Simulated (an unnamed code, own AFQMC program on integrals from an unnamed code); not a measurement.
# ZrF+ (triplet): AFQMC on the coupled-cluster ladder, def2-TZVP, part 2 of 2

unnamed code, Gaussian basis, and an in-house AFQMC program on its integrals; all values are calculated; def2-TZVP, frozen cores.

## 13. CCSD(T) on UHF

Contents of in.yaml:

```yaml
crystal:
  periodic: [false, false, false]
  atoms:
    - {symbol: Zr, position_ang: [0.000000, 0.000000, 0.000000]}
    - {symbol: F, position_ang: [0.000000, 0.000000, 1.888800]}
basis:
  gaussian: {orbitals: def2-TZVP}
total_charge: 1
magnetization: {spin_polarized: true, initial_magnetization: 2}
correlation: {method: ccsd_t, electrons: outside_noble_gas, hamiltonian_folder: ham}
```

Launch:

```console
$ dft run in.yaml --threads 1 --pin off --events-out ev --progress --plain --max-ram 24576MiB --backend cuda --devices 0, --max-vram 18GiB
```

The program printed, shortened:

```text
Functional definition: HF
  name "HF"
  cite "Fock, Z. Phys. 61, 126 (1930) doi:10.1007/BF01340294"
  parent pbe
[...]
573 factors; integrals over basis functions are off by at most 1.3e-3 eV
[...]
mean field -3967.43334995 eV, -145.8004863876 hartree, gradient 4.1e-6 eV, S^2 2.005236; 26 other end points of the search recorded, 0 dependent functions left out
determinant -3967.43334995 eV, -145.8004863876 hartree, with singles and doubles -3975.37276147 eV, -146.0922543797 hartree
determinant -3967.25286431 eV, -145.7938536628 hartree, with singles and doubles -3975.12463828 eV, -146.0831360207 hartree
determinant -3967.15182836 eV, -145.7901406601 hartree, with singles and doubles -3975.14549738 eV, -146.0839025783 hartree
determinant -3967.00929058 eV, -145.7849024935 hartree, with singles and doubles -3974.83824974 eV, -146.0726114360 hartree
[...]
determinant -3967.43334995 eV, -145.8004863876 hartree, with singles and doubles -3975.40597907 eV, -146.0934751040 hartree
determinant -3967.25286431 eV, -145.7938536628 hartree, with singles and doubles -3975.17605013 eV, -146.0850253713 hartree
determinant -3967.15182836 eV, -145.7901406601 hartree, with singles and doubles -3975.19074265 eV, -146.0855653115 hartree
determinant -3967.00929058 eV, -145.7849024935 hartree, with singles and doubles -3974.88373292 eV, -146.0742829119 hartree
5 core orbitals not correlated: weight in the atoms' cores, before any rotation towards them, 0.696 or more for the frozen orbitals, at most 0.299 for the correlated occupied ones
reference -3967.43334995 eV, -145.8004863876 hartree; 6, 4 occupied and 60, 62 virtual orbitals, 573 factors
second order -8.05577223 eV of doubles, -0.00000000 eV of singles
cycle   1  -7.97262985 eV  change   -7.3e-7 eV  update   6.5e-6
perturbative correction -0.30569312 eV, -0.0112340151 hartree
Total energy: -3975.71167292 eV, -146.1047091457 hartree
```

It took 17 s on 1 × NVIDIA H100 80GB HBM3 with 1 thread of AMD EPYC 7R13 (Zen 3), shared host; peak host memory 1.7 GiB.

From the report: ⟨S²⟩ of the determinant 2.005 (pure triplet: 2.00); correlation -8.2783 eV; T1 0.023; largest double amplitude 0.03.

This run also writes the integrals to the folder ham.

## 14. CCSDT(Q) on UHF

Edit in.yaml of step 13 so:

```diff
@@ -9,2 +9,2 @@
 magnetization: {spin_polarized: true, initial_magnetization: 2}
-correlation: {method: ccsd_t, electrons: outside_noble_gas, hamiltonian_folder: ham}
+correlation: {method: ccsdt_q, electrons: outside_noble_gas}
```

Launched as before.

The program printed, shortened:

```text
Functional definition: HF
  name "HF"
  cite "Fock, Z. Phys. 61, 126 (1930) doi:10.1007/BF01340294"
  parent pbe
[...]
991 factors; integrals over basis functions are off by at most 1.5e-7 eV
[...]
mean field -3967.43340261 eV, -145.8004883229 hartree, gradient 8.3e-7 eV, S^2 2.005236; 25 other end points of the search recorded, 0 dependent functions left out
determinant -3967.43340261 eV, -145.8004883229 hartree, with singles and doubles -3975.37282225 eV, -146.0922566133 hartree
determinant -3967.25292292 eV, -145.7938558165 hartree, with singles and doubles -3975.12473663 eV, -146.0831396347 hartree
determinant -3967.15188739 eV, -145.7901428294 hartree, with singles and doubles -3975.14556648 eV, -146.0839051177 hartree
determinant -3967.00935079 eV, -145.7849047060 hartree, with singles and doubles -3974.83830256 eV, -146.0726133769 hartree
[...]
determinant -3967.25292292 eV, -145.7938558165 hartree, with singles and doubles -3975.17611674 eV, -146.0850278189 hartree
determinant -3967.15188739 eV, -145.7901428294 hartree, with singles and doubles -3975.19080900 eV, -146.0855677497 hartree
determinant -3967.00935079 eV, -145.7849047060 hartree, with singles and doubles -3974.88381510 eV, -146.0742859320 hartree
5 core orbitals not correlated: weight in the atoms' cores, before any rotation towards them, 0.696 or more for the frozen orbitals, at most 0.299 for the correlated occupied ones
reference -3967.43340261 eV, -145.8004883229 hartree; 6, 4 occupied and 60, 62 virtual orbitals, 991 factors
second order -8.05578544 eV of doubles, -0.00000000 eV of singles
cycle   1  -7.66281688 eV  change    3.9e-1 eV  update   1.2e-1
[...]
cycle  21  -8.27956489 eV  change    1.4e-7 eV  update   6.5e-7
perturbative correction -0.01819216 eV, -0.0006685494 hartree
Total energy: -3975.73115965 eV, -146.1054252699 hartree
```

Wall time 16 s (1 × NVIDIA H100 80GB HBM3 with 1 thread of AMD EPYC 7R13 (Zen 3), shared host); peak host memory 1.7 GiB.

From the report: ⟨S²⟩ of the determinant 2.005 (pure triplet: 2.00); correlation -8.2978 eV; T1 0.024; largest double amplitude 0.03.

## 15. Phaseless AFQMC, CISD trial on UHF

It reads the integrals that the CCSD(T) run on this determinant wrote.

Launch:

```console
$ afqmc ham --method phaseless --trial cisd --walkers 3800 --populations 20 --least-time 60 --time-step 0.005 --steps-per-block 50 --equilibration-blocks 40 --max-blocks 4000 --target-error 0.00019 --factor-cut 1e-05 --start spin_pure --seed 5498 --release-times 0.24,0.51,0.99,1.62,2.4 --release-step 0.03 --release-every 3 --taylor-order 6
```

The program printed:

```text
orbitals 66  electrons 6 4  factors 497 of 573
reference energy -145.80048639 Eh
CCSD correlation -0.29298886 Eh in 16 cycles, weight of the determinant in the CISD state 0.9273
energy of the start -146.093467 Eh
 block  time / (1/Eh)  mean weight  energy / Eh
     1     0.250  0.9994  -146.095361
     2     0.500  0.9999  -146.098862
     3     0.750  1.0005  -146.101692
     4     1.000  0.9998  -146.102240
     5     1.250  1.0005  -146.103022
     6     1.500  0.9998  -146.103568
     7     1.750  0.9997  -146.104708
     8     2.000  0.9997  -146.104426
     9     2.250  1.0004  -146.104174
    10     2.500  0.9996  -146.104060
    11     2.750  0.9999  -146.106208
    13     3.250  0.9997  -146.105158
    15     3.750  0.9996  -146.104693
    17     4.250  0.9996  -146.104898
    19     4.750  1.0002  -146.105641
    21     5.250  0.9999  -146.105138
    23     5.750  0.9999  -146.104458
    25     6.250  0.9999  -146.103631
    27     6.750  0.9999  -146.104997
    29     7.250  1.0000  -146.104654
    31     7.750  0.9998  -146.103726
    33     8.250  0.9996  -146.104495
    35     8.750  0.9998  -146.105874
    37     9.250  0.9998  -146.105849
    39     9.750  0.9999  -146.104859
    41    10.250  0.9999  -146.104743
    43    10.750  1.0000  -146.105621
    45    11.250  0.9999  -146.104257
    47    11.750  1.0000  -146.105309
    49    12.250  1.0001  -146.106115
    51    12.750  0.9999  -146.103702
    53    13.250  0.9998  -146.104538
    55    13.750  0.9992  -146.104978
    57    14.250  1.0000  -146.105259
    59    14.750  1.0005  -146.108587
    61    15.250  1.0000  -146.105984
    63    15.750  1.0002  -146.105261
    65    16.250  1.0001  -146.104136
    67    16.750  0.9999  -146.103941
    69    17.250  1.0001  -146.104353
    71    17.750  0.9994  -146.105752
    73    18.250  1.0003  -146.105697
    75    18.750  0.9998  -146.105241
    77    19.250  0.9999  -146.105210
    79    19.750  0.9996  -146.105916
    81    20.250  1.0001  -146.105025
    83    20.750  1.0002  -146.105067
    85    21.250  0.9996  -146.105455
    87    21.750  1.0000  -146.099871
    89    22.250  0.9995  -146.106095
    91    22.750  1.0005  -146.105239
    93    23.250  1.0002  -146.105136
    95    23.750  0.9996  -146.104283
    97    24.250  1.0000  -146.104416
    99    24.750  0.9998  -146.105164
   101    25.250  0.9993  -146.103157
   103    25.750  0.9999  -146.105081
   105    26.250  1.0001  -146.104730
   107    26.750  0.9999  -146.104920
   109    27.250  1.0002  -146.104383
error from the spread of 20 populations
released: time / (1/Eh)  energy / Eh  error  mean overlap
  0.24  -146.105268  0.000188  0.9986
  0.51  -146.105118  0.000102  0.9954
  0.99  -146.105831  0.000462  0.9851
  1.62  -146.104815  0.000213  0.9862
  2.40  -146.104988  0.000342  0.9821
energy -146.105176 +/- 0.000182 Eh
```

Energy -3975.7244 ± 0.0049 eV. Caveats: constraint bias not in the error.

## 16. Phaseless AFQMC, single-determinant trial on UHF

It reads the integrals that the CCSD(T) run on this determinant wrote.

Launch:

```console
$ afqmc ham --method phaseless --trial hf --walkers 3800 --populations 20 --least-time 40 --time-step 0.005 --steps-per-block 20 --equilibration-blocks 160 --max-blocks 4000 --target-error 0.0009500000000000001 --factor-cut 1e-05 --start spin_pure --seed 1959 --taylor-order 6
```

The program printed:

```text
orbitals 66  electrons 6 4  factors 497 of 573
reference energy -145.80048639 Eh
CCSD correlation -0.29298886 Eh in 16 cycles, weight of the determinant in the CISD state 0.9273
energy of the start -145.800536 Eh
 block  time / (1/Eh)  mean weight  energy / Eh
     1     0.100  1.0022  -145.936873
     2     0.200  1.0033  -145.999546
     3     0.300  1.0024  -146.033901
     4     0.400  1.0020  -146.055739
     5     0.500  1.0017  -146.068373
     6     0.600  1.0011  -146.069023
     7     0.700  1.0011  -146.081098
     8     0.800  1.0002  -146.084925
     9     0.900  1.0009  -146.084621
    10     1.000  1.0001  -146.087118
    17     1.700  0.9993  -146.091614
    25     2.500  1.0003  -146.099557
    33     3.300  1.0000  -146.106766
    41     4.100  0.9999  -146.108031
    49     4.900  0.9997  -146.111857
    57     5.700  0.9999  -146.110155
    65     6.500  1.0003  -146.102682
    73     7.300  1.0001  -146.110558
    81     8.100  1.0000  -146.102913
    89     8.900  0.9997  -146.116783
    97     9.700  1.0003  -146.119041
   105    10.500  1.0001  -146.110429
   113    11.300  1.0000  -146.117809
   121    12.100  0.9997  -146.113871
   129    12.900  0.9994  -146.119235
   137    13.700  0.9996  -146.118623
   145    14.500  1.0004  -146.116755
   153    15.300  0.9998  -146.114218
   161    16.100  0.9997  -146.102612
   169    16.900  1.0004  -146.114194
   177    17.700  1.0005  -146.108954
   185    18.500  1.0001  -146.114694
   193    19.300  0.9997  -146.106294
   201    20.100  0.9995  -146.115812
   209    20.900  1.0007  -146.109600
   217    21.700  1.0002  -146.104676
   225    22.500  1.0006  -146.116220
   233    23.300  0.9986  -146.101551
   241    24.100  1.0000  -146.113224
   249    24.900  0.9999  -146.103874
   257    25.700  0.9997  -146.112473
   265    26.500  0.9997  -146.114741
   273    27.300  1.0004  -146.112193
   281    28.100  1.0000  -146.107254
   289    28.900  1.0006  -146.110524
   297    29.700  1.0008  -146.105260
   305    30.500  1.0000  -146.104429
   313    31.300  1.0000  -146.117734
   321    32.100  1.0010  -146.112127
   329    32.900  1.0005  -146.111969
   337    33.700  0.9997  -146.112026
   345    34.500  1.0002  -146.106831
error from the spread of 20 populations
energy -146.108836 +/- 0.000938 Eh
```

Energy -3975.8240 ± 0.0255 eV. Caveats: constraint bias not in the error.

## 17. Free-projection AFQMC, CISD trial on UHF

It reads the integrals that the CCSD(T) run on this determinant wrote.

Launch:

```console
$ afqmc ham --method free --trial cisd --walkers 3800 --time-step 0.03 --max-blocks 4000 --target-error 0.00038 --factor-cut 1e-05 --seed 186 --times 0,0.21,0.42,0.81,1.2,1.8,2.4,3 --taylor-order 8
```

The program printed:

```text
orbitals 66  electrons 6 4  factors 497 of 573
reference energy -145.80048639 Eh
CCSD correlation -0.29298886 Eh in 16 cycles, weight of the determinant in the CISD state 0.9273
repeat  energy at the last time / Eh  error
    10  -146.104767  0.000287
    20  -146.104786  0.000205
    30  -146.104854  0.000187
time / (1/Eh)  energy / Eh  error  mean overlap
  0.00  -146.093431  0.000035  1.0781
  0.21  -146.100540  0.000058  1.0766
  0.42  -146.102527  0.000063  1.0731
  0.81  -146.103595  0.000091  1.0749
  1.20  -146.104268  0.000086  1.0780
  1.80  -146.104671  0.000107  1.0776
  2.40  -146.105133  0.000145  1.0755
  3.00  -146.104854  0.000181  1.0800
energy -146.104854 +/- 0.000181 Eh
```

Energy -3975.7156 ± 0.0049 eV. Caveats: remainder of the start not in the error.

## 18. All levels side by side

On the ROHF determinant, counted from CCSDT(Q) (a yardstick, not exact):

| level | energy (eV) | from CCSDT(Q) (meV) | statistical error (meV) |
| --- | --- | --- | --- |
| HF | -3967.3462 | +8298.0 |  |
| MP2 | -3975.4114 | +232.8 |  |
| CCSD | -3975.3339 | +310.3 |  |
| CCSD(T) | -3975.6402 | +3.9 |  |
| CCSDT(Q) | -3975.6442 | 0.0 |  |
| Phaseless AFQMC, CISD trial, step 0.005, 3800 walkers | -3975.6504 | -6.3 | 4.9 |
| Phaseless AFQMC, single-determinant trial, step 0.005, 3800 walkers | -3975.7491 | -104.9 | 24.8 |
| Free-projection AFQMC, CISD trial, step 0.03, 3800 walkers | -3975.6427 | +1.4 | 5.7 |

On the UHF determinant, counted from CCSDT(Q) (a yardstick, not exact):

| level | energy (eV) | from CCSDT(Q) (meV) | statistical error (meV) |
| --- | --- | --- | --- |
| HF | -3967.4333 | +8297.8 |  |
| MP2 | -3975.4891 | +242.0 |  |
| CCSD | -3975.4060 | +325.2 |  |
| CCSD(T) | -3975.7117 | +19.5 |  |
| CCSDT(Q) | -3975.7312 | 0.0 |  |
| Phaseless AFQMC, CISD trial, step 0.005, 3800 walkers | -3975.7244 | +6.8 | 4.9 |
| Phaseless AFQMC, single-determinant trial, step 0.005, 3800 walkers | -3975.8240 | -92.8 | 25.5 |
| Free-projection AFQMC, CISD trial, step 0.03, 3800 walkers | -3975.7156 | +15.6 | 4.9 |

The functionals' totals stand on their own zeros and serve differences with other points: PBE -3988.401 eV; r2SCAN -3990.215 eV; PBE0 -3987.708 eV; B3LYP -3991.074 eV; wB97M-V -3987.742 eV; B2PLYP -3985.117 eV.

## 19. What came out

What follows sums up all 2 parts.

```
                                                       quantity              value
                                  CCSD(T) on ROHF from CCSDT(Q)           +3.9 meV
              Phaseless AFQMC, CISD trial on ROHF from CCSDT(Q)     -6.3 ± 4.9 meV
Phaseless AFQMC, single-determinant trial on ROHF from CCSDT(Q)  -104.9 ± 24.8 meV
        Free-projection AFQMC, CISD trial on ROHF from CCSDT(Q)     +1.4 ± 5.7 meV
                                   CCSD(T) on UHF from CCSDT(Q)          +19.5 meV
               Phaseless AFQMC, CISD trial on UHF from CCSDT(Q)     +6.8 ± 4.9 meV
 Phaseless AFQMC, single-determinant trial on UHF from CCSDT(Q)   -92.8 ± 25.5 meV
         Free-projection AFQMC, CISD trial on UHF from CCSDT(Q)    +15.6 ± 4.9 meV
```

On ROHF the phaseless walk with the CISD trial lies -6.3 meV from CCSDT(Q), within three error bars. A single-determinant trial moves the result by -98.6 meV. Free projection has no constraint; at the last time it gives +1.4 ± 5.7 meV. On UHF the phaseless walk with the CISD trial lies +6.8 meV from CCSDT(Q), within three error bars. A single-determinant trial moves the result by -99.6 meV. Free projection has no constraint; at the last time it gives +15.6 ± 4.9 meV, and from a start that isn't spin pure other spins can mix in. Error bars are statistical and leave out the constraint, the time step and what remains of the start. Zr carries a core potential, and spin-orbit coupling is left out.
